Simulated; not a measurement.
# InGaP2: scans of the energy surface, part 2 of 3

The task, for InGaP2: break the symmetry and see whether a relaxation comes back.

DFT PBEsol, scalar-relativistic, plane waves, PAW.

**8. The reference: the undisturbed cell on the scan's mesh**

Input file input.yaml:

```yaml
crystal:
  lattice:
    - [1.9994999436, 1.1544118307, 6.5618686752]
    - [-1.9994999436, 1.1544118307, 6.5618686752]
    - [0.0, -2.3088236613, 6.5618686751]
  atoms:
    - { symbol: In, position: [0.5007126258, 0.5007126258, 0.5007126258] }
    - { symbol: Ga, position: [6.39493e-05, 6.39493e-05, 6.39493e-05] }
    - { symbol: P, position: [0.1193631398, 0.1193631398, 0.1193631398] }
    - { symbol: P, position: [0.6298592852, 0.6298592852, 0.6298592852] }
basis:
  ecutwfc: 420
kpoints:
  mp_grid: { grid: [6, 6, 6] }
hamiltonian:
  xc: pbesol
scf:
  occupations: { method: gaussian, width: 0.05 }
output:
  forces: true
  stress: true
  eigenvalues: true
  write_density: true
  write_potential: true
  elf: true
  volumetric_format: npy
```

Command:

```bash
$ dft run input.yaml --threads 1 --pin off --max-ram 2560MiB --backend cpu --events-out ev --progress --plain --runs-dir out
```

The program printed:

```text
Warning: RAYON_NUM_THREADS=1 ignored (pool sized by the plan → 1); use --threads N
basis.fft_grid_basis auto: the FFT boxes are laid along the combinations [[1, -1, 0], [0, 1, 0], [0, -1, 1]] of the cell's own vectors, 3.999, 6.956 and 3.999 Å long. The dense box has 27×48×27 points. Along the cell's own vectors, as sized, it would have 48×48×48, 3.16 times as many. Of the 6 symmetry operations that the crystal satisfies within crystal.symmetry.tolerance (time reversal apart; of a slab, those that keep its plane) the dense box along the cell's own vectors carries 6, and the one as laid loses 4 of those. basis.fft_grid_basis: typed keeps the cell's own vectors: state it where this run's energies or levels are differenced outside the engine with another run's, or held beside a run that keeps those vectors. Those combinations have planes normal to reciprocal vector 3, as the cell's own vectors have. Each planar average written beside output.write_density, output.write_potential has a row for each plane of the box: 27. The volumetric files lie along those combinations, not along the cell's own vectors: a cube or XSF file states them, and fields.json those of NumPy files.
Engine: dft, x86_64-unknown-linux-gnu
Pseudopotentials: kind: paw
Pseudopotential: In, paw, valence charge 13, recommended cutoff 420 eV (normal), In.paw
Pseudopotential: Ga, paw, valence charge 13, recommended cutoff 420 eV (normal), Ga.paw
Pseudopotential: P, paw, valence charge 5, recommended cutoff 420 eV (normal), P.paw
Functional definition: PBEsol
  exchange = pbesol_x
  correlation = pbesol_c
Crystal: 4 atoms, lattice volume = 90.878 Å³
Basis set: ecut = 420 eV, 1779 PW (Γ), FFT grids on a1−a2, a2, −a2+a3, exchange–correlation on 54×96×54 points (8 copies of the dense FFT grid, shifted against one another)
Bands: 22, of which v1, the nominal top of the filled ones, is band 18 counted from 1 (17 counted from 0)
Symmetry: 6 space group operations
Space group: R3m (ITA 160), of the structure as read, at distance tolerance 4.5e-5 Å
k-points: 32 of 216 (time reversal used)
Non-local potential: In, projectors of the file, l = 0: 2, l = 1: 2, l = 2: 2, l = 3: 2
Non-local potential: Ga, projectors of the file, l = 0: 2, l = 1: 2, l = 2: 3, l = 3: 1
Non-local potential: P, projectors of the file, l = 0: 2, l = 1: 2, l = 2: 2
PAW form: soft (Blöchl's): semilocal exchange-correlation on the pseudo side does not see the compensation charge
PAW frozen core: In, regenerated for the run's functional, and the local potential with it (the file was generated under x = pbe(κ = 0.804, μ = 0.2195149727645171), c = pbe(β = 0.06672455060314922))
PAW frozen core: Ga, regenerated for the run's functional, and the local potential with it (the file was generated under x = pbe(κ = 0.804, μ = 0.2195149727645171), c = pbe(β = 0.06672455060314922))
PAW frozen core: P, regenerated for the run's functional, and the local potential with it (the file was generated under x = pbe(κ = 0.804, μ = 0.2195149727645171), c = pbe(β = 0.06672455060314922))
PAW one-centre angular grid: In, 590 points (default); XC on 64 Gauss nodes
PAW one-centre angular grid: Ga, 590 points (default); XC on 64 Gauss nodes
PAW one-centre angular grid: P, 110 points (default); XC on 64 Gauss nodes
Initial density: superposition of atomic densities (neutral atoms: chi_scale 0, normalization atom), corrected by the library's trained network
Initial wavefunctions: pseudopotential atomic-orbital guess
Functional: x = pbesol(κ = 0.804, μ = 0.12345679012345678), c = pbesol(β = 0.046)
SCF iter   1: F=—  HF=-10749.778356 eV  |F-HF|=—  |Δ(HF+E_count)|=         —  Δρ=4.90e-3  dr2=3.62e-2  ethr=1.77e-3  ⟨swp⟩=6.5  Hψ=3758  notcnv=0
preconditioner: auto → Resta (q_TF=auto, 2.338 Å⁻¹)  ε∞=4.0  [insulator: Δε(μ)=0.657 eV  Ē_g=13.482 eV  σ=0.050 eV  W_gap=1.00  n_scr=22 (ndim 8)  ℏωp=23.4 eV  f_vac=0.015  D(μ)=0.00/eV (n_scr^D=0)  ε∞_Penn≈4.0]
SCF iter   2: F=—  HF=-10749.765501 eV  |F-HF|=—  |Δ(HF+E_count)|=   1.29e-2  Δρ=2.18e-3  dr2=6.64e-3  ethr=1.01e-4  ⟨swp⟩=2.0  Hψ=1172  notcnv=0
SCF iter   3: F=—  HF=-10749.764027 eV  |F-HF|=—  |Δ(HF+E_count)|=   1.47e-3  Δρ=6.78e-4  dr2=4.49e-4  ethr=1.84e-5  ⟨swp⟩=2.0  Hψ=1282  notcnv=0
SCF iter   4: F=—  HF=-10749.763950 eV  |F-HF|=—  |Δ(HF+E_count)|=   7.75e-5  Δρ=3.12e-4  dr2=1.46e-4  ethr=1.25e-6  ⟨swp⟩=2.0  Hψ=1282  notcnv=0
SCF iter   5: F=—  HF=-10749.763984 eV  |F-HF|=—  |Δ(HF+E_count)|=   3.40e-5  Δρ=1.06e-4  dr2=1.71e-5  ethr=4.05e-7  ⟨swp⟩=2.0  Hψ=1271  notcnv=0
SCF iter   6: F=—  HF=-10749.763994 eV  |F-HF|=—  |Δ(HF+E_count)|=   9.59e-6  Δρ=3.56e-5  dr2=1.41e-6  ethr=4.74e-8  ⟨swp⟩=2.0  Hψ=1129  notcnv=0
SCF iter   7: F=-10749.763995 eV  HF=-10749.763995 eV  |F-HF|=8.49e-8  |Δ(HF+E_count)|=   1.74e-6  Δρ=8.31e-6  dr2=7.19e-8  ethr=2.78e-10  ⟨swp⟩=11.2  Hψ=6005  notcnv=0
SCF 1 converged in 7 iterations: F = -10749.763995 eV  dr2 = 7.19e-8
SCF converged after 7 iterations
Free energy (F): -10749.763995 eV
Harris-Foulkes:  -10749.763995 eV  (|F-HF|=8.49e-8)
Internal energy: -10749.763995 eV  (E = F + TS)
E sigma→0 (E₀):  -10749.763995 eV
Fermi energy:    7.380576 eV
--- Per-component energies (eV) ---
  E_band       = -114.579282
  E_kinetic    = 499.566253
  E_local      = -3617.932892  (includes V_loc(G=0)·N_el)
  E_nonlocal   = 863.129524
  E_hartree    = 1575.595328
  E_xc         = -403.584187
  E_vxc        = -278.930935  (∫ρ·V_xc dr)
  E_paw        = -7143.194962  (= ΣΔE_a)
  E_vpaw       = -731.603256  (= ΣTr[D̂ρ^β])
  E_aug_tail   = -0.000079  (compensation charges beyond the density's cutoff)
  E_ewald      = -2524.534053
  E_core_change = 1.191072  (= ΣΔE_core)
  E_smearing   = -0.000000  (= −TS)
  E_closure    = -0.000000  (closes the sum)
  Σ components = -10749.763995   (vs F -10749.763995, Δ=0.00e0)
--- Forces (eV/Å), atoms counted from 1 ---
  atom   1  In     0.00000000     0.00000000    -0.00116693
  atom   2  Ga     0.00000000     0.00000000    -0.00174412
  atom   3  P      0.00000000     0.00000000    -0.00024671
  atom   4  P      0.00000000    -0.00000000     0.00313843
  max |Σ_I F_I| component: 1.93e-5 eV/Å
--- Stress (GPa, compression-positive) ---
        0.031014       0.000000       0.000000
        0.000000       0.031014       0.000000
        0.000000       0.000000      -0.094578
  P = ⅓ Tr σ = -0.0108 GPa (-0.108 kbar)
--- Band table (eV; the first three rows and the last of 32) ---
  k-point 0: bands = ["-7.7495", "-7.6833", "-7.6833", "-7.6170", "-7.6170", "-7.2360", "-7.1644", "-7.1644", "-7.0070", "-7.0070", "-5.0670", "-3.1366", "0.6716", "5.7967", "5.7967", "6.8280", "7.0517", "7.0517", "7.7068", "8.6923", "10.7632", "10.7632"]
  k-point 1: bands = ["-7.7470", "-7.6924", "-7.6761", "-7.6204", "-7.6159", "-7.2483", "-7.1667", "-7.1454", "-7.0185", "-7.0041", "-4.7577", "-2.9361", "0.8534", "4.1969", "5.1434", "5.4715", "6.4239", "6.4982", "9.0615", "9.7619", "10.4580", "11.3320"]
  k-point 2: bands = ["-7.7483", "-7.7048", "-7.6631", "-7.6266", "-7.6120", "-7.3007", "-7.1406", "-7.1147", "-7.0369", "-6.9901", "-3.9168", "-2.5417", "0.9275", "2.7333", "3.2442", "4.9742", "5.2466", "5.6920", "9.0841", "9.9602", "10.7308", "12.3046"]
  k-point 31: bands = ["-7.7469", "-7.6825", "-7.6825", "-7.6163", "-7.6163", "-7.2439", "-7.1658", "-7.1658", "-7.0075", "-7.0075", "-4.4911", "-4.1613", "3.0458", "3.3444", "6.0112", "6.0112", "6.6574", "6.6574", "8.2081", "9.4195", "11.2481", "11.2481"]
```

Wall time 11 s (1 thread of AMD EPYC 7R43 (Zen 3), shared host); peak memory 0.41 GiB.

Axes a, b and c in the maps are those of this run's conventional cell (a, b, c = 3.999, 3.999, 19.686 Å).

Density in a lattice plane of the grid's cell (edges 4.00 and 19.69 Å, at 0.333 of the third edge), which holds In and Ga and P.

Ten even steps from ' ' (0.02 e/Å³) to '@' (15.64 e/Å³):
```
            
            
      ..++..
        ..  
            
            
            
            
            
            
            
            
        @@  
        ..  
            
            
            
            
            
            
```
Columns run along the first of these edges and rows up along the second, over one cell in 6 and 20 even steps from the bottom left corner. Atoms in the plane (fractional): In at (0.67, 0.83), Ga at (0.67, 0.33), P at (0.67, 0.45), P at (0.67, 0.96).

ELF in the same plane.

Ten even steps from '0' (0.01) to '9' (0.86):
```
626807
102666
222202
686222
454111
232000
787101
575000
121000
323888
727807
202898
333202
777323
343111
222000
554101
686001
121010
525989
```
Columns run along the first of these edges and rows up along the second, over one cell in 6 and 20 even steps from the bottom left corner. Atoms in the plane (fractional): In at (0.67, 0.83), Ga at (0.67, 0.33), P at (0.67, 0.45), P at (0.67, 0.96).

Both are smooth fields of the valence electrons: close to the nuclei they are not physical.

Maxima of ELF outside the ion cores: 0.91 on the P–Ga line, 0.8 Å from P; 0.91 in the shell around P, 0.7 Å from P; 0.90 on the P–In line, 0.8 Å from P.

Reference values: F = -10749.7640 eV; pressure -0.01 GPa; largest force 0.003 eV/Å; gap on the mesh 0.66 eV.

**9. Breaking the symmetry**

Atom 1 moved 1.20 Å. Displacements in the unstrained cell, with the mean shift removed:

```
atom  ux (Å)  uy (Å)  uz (Å)
 In1  -0.378  -0.726  -0.375
 Ga2   0.126   0.242   0.125
  P3   0.126   0.242   0.125
  P4   0.126   0.242   0.125
```

**10. The disturbed cell, one point**

Input file input.yaml:

```yaml
crystal:
  lattice:
    - [1.9994999436, 1.1544118306, 6.5618686752]
    - [-1.9994999436, 1.1544118306, 6.5618686752]
    - [0.0, -2.3088236614, 6.5618686751]
  atoms:
    - { symbol: In, position: [0.2823642324, 0.4714472584, 0.691214607] }
    - { symbol: Ga, position: [0.0728467471, 0.0098190718, -0.0634367111] }
    - { symbol: P, position: [0.1921459376, 0.1291182623, 0.0558624794] }
    - { symbol: P, position: [0.702642083, 0.6396144077, 0.5663586248] }
basis:
  ecutwfc: 420
kpoints:
  mp_grid: { grid: [6, 6, 6] }
hamiltonian:
  xc: pbesol
scf:
  occupations: { method: gaussian, width: 0.05 }
output:
  forces: true
  stress: true
  eigenvalues: true
```

Command:

```bash
$ dft run input.yaml --threads 1 --pin off --max-ram 2560MiB --backend cpu --events-out ev --progress --plain --runs-dir out
```

The program printed (excerpt; [...] marks lines left out):

```text
Warning: RAYON_NUM_THREADS=1 ignored (pool sized by the plan → 1); use --threads N
[...]
[... 5 set-up lines as earlier in the session ...]
[...]
Crystal: 4 atoms, lattice volume = 90.878 Å³
[...]
  atom   1  In   -21.43295583    57.56763630    19.85753033
  atom   2  Ga     0.03096156    -0.05419645    -1.13707044
  atom   3  P     21.60416772   -57.27343456   -18.18415438
  atom   4  P     -0.20218011    -0.23997675    -0.53626788
[...]
--- Stress (GPa, compression-positive) ---
       14.734799     -49.475838     -18.240070
      -49.475834     128.252463      43.797648
      -18.240070      43.797651      15.145049
  P = ⅓ Tr σ = 52.7108 GPa (527.108 kbar)
--- Band table (eV; the first three rows and the last of 112) ---
[... band rows left out ...]
[...]
```

Wall time 32 s (1 thread of AMD EPYC 7R43 (Zen 3), shared host); peak memory 0.49 GiB.

[end of part 2 of 3]
